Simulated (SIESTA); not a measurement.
Crystal: YCuF5.

```
CELL_PARAMETERS angstrom
-2.11615 3.47550 4.03327
2.11615 -3.47550 4.03327
2.11615 3.47550 -4.03327
ATOMIC_POSITIONS crystal
Y 0.50000 0.50000 0.00000
Cu 0.00000 0.00000 0.00000
F 0.50000 0.00000 0.50000
F 0.77434 0.77434 0.00000
F 0.22565 0.22565 0.00000
F 0.18689 0.50000 0.68689
F 0.81311 0.50000 0.31311
```

The cell comes from a database or a generator and needn't be the stable form of this composition.

Base run:

| Quantity | Value |
| --- | --- |
| Program | SIESTA 5.4.2 |
| Functional | PBE |
| Potentials or basis | PseudoDojo 0.4 standard (PBE files) |
| Basis | DZP (energy shift 0.003 Ry; two zetas on semicore shells) |
| Grid cutoff | 800 Ry |
| Energy shift | 0.003 Ry |
| k mesh | 7 × 7 × 7 |
| Occupations | fermi-dirac, width 0.05 eV |
| Spin | no spin polarisation |

Its results: band gap on the k mesh none (metal or under the smearing width); pressure 1.5 GPa; largest force 0.256 eV/Å.

Problem. The run is repeated on the same cell with these changes: functional from PBE to PBEsol; potentials or basis from PseudoDojo 0.4 standard (PBE files) to PseudoDojo 0.4 standard (PBEsol files). What comes out?

Solution. Band gap on the k mesh none (metal or under the smearing width); pressure -1.6 GPa; largest force 0.165 eV/Å.

Caveats: short orbitals over semicore shells can move pressures by several GPa; the basis of atomic orbitals isn't converged, which shifts pressures, moduli and gaps; an odd number of electrons without spin polarisation forces a metal; a magnetic or distorted state may lie lower; the run has no spin polarisation; semilocal functionals often make such compounds metallic where correlation or magnetic order opens a gap, which also shifts bond lengths.

Not every run made on this cell is shown here.

Wall times with 7 atoms in the input: PBE band structure, 2.6 min; PBEsol band structure, 3.2 min. They ran on one thread of Arm Neoverse V2. Launch command: `siesta < YCuF5.fdf > YCuF5.out 2>&1`. This isn't a like-for-like benchmark. The hosts were shared with other jobs, which can slow a run.
